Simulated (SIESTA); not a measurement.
The system is CuO2.

```
Cu O
1.0
     1.41261   -5.21075    0.00000
     1.41261    5.21075    0.00000
     0.00000    0.00000    4.34342
Cu O
2 4
Direct
  0.16725 0.83275 0.75000
  0.83275 0.16725 0.25000
  0.78897 0.21103 0.75000
  0.21103 0.78897 0.25000
  0.55149 0.44851 0.75000
  0.44851 0.55149 0.25000
```

The cell comes from a database or a generator and needn't be the stable form of this composition.

- Program: SIESTA 5.4.2
- Task: single point
- Functional: PBE
- Potentials or basis: PseudoDojo 0.4 standard (PBE files)
- Basis: DZP (energy shift 0.003 Ry; two zetas on semicore shells)
- Grid cutoff: 800 Ry
- Energy shift: 0.003 Ry
- k mesh: 10 × 10 × 6
- Occupations: fermi-dirac, width 0.05 eV
- Spin: no spin polarisation

On this cell: pressure 0.3 GPa; largest force 0.388 eV/Å; band gap on the k mesh none (metal or under the smearing width).

The same run follows on a disturbed copy (atoms moved at random, drawn with an rms of 0.05 Å):

```
Cu O
1.0
     1.41261   -5.21075    0.00000
     1.41261    5.21075    0.00000
     0.00000    0.00000    4.34342
Cu O
2 4
Direct
  0.15974 0.81686 0.75384
  0.83354 0.16394 0.25433
  0.81198 0.22952 0.75555
  0.19162 0.77231 0.26271
  0.53789 0.42786 0.75115
  0.44401 0.55108 0.25154
```

**Question.** What changes?

**Answer.** The energy (extrapolated to zero smearing) moves by +17.6 meV/atom; pressure 1.6 GPa; largest force 1.142 eV/Å; band gap on the k mesh none (metal or under the smearing width).

Forces in eV/Å, atoms in the order of the input:
```
Cu   0.865  0.613  0.029
Cu  -0.481  0.865  0.057
O   -1.026 -0.485  0.125
O    0.488 -0.292 -0.246
O    0.062  0.275  0.058
O    0.092 -0.977 -0.023
```

Stress tensor (GPa, compression positive):
```
 2.96  3.73 -0.02
 3.73  2.89 -0.13
-0.02 -0.13 -1.16
```

Caveats: short orbitals over semicore shells can move pressures by several GPa; the basis of atomic orbitals isn't converged, which shifts pressures, moduli and gaps; the run has no spin polarisation; semilocal functionals often make such compounds metallic where correlation or magnetic order opens a gap, which also shifts bond lengths.

Of two timed runs behind this (PBE single point; inputs of 6 atoms), the shorter took 8.2 min of wall time and the longer 11 min, on one thread of AMD EPYC 7R43 (Zen 3). Launch command of the longer: `siesta CuO2.fdf > CuO2.out 2>&1`. The hosts were shared with other jobs.
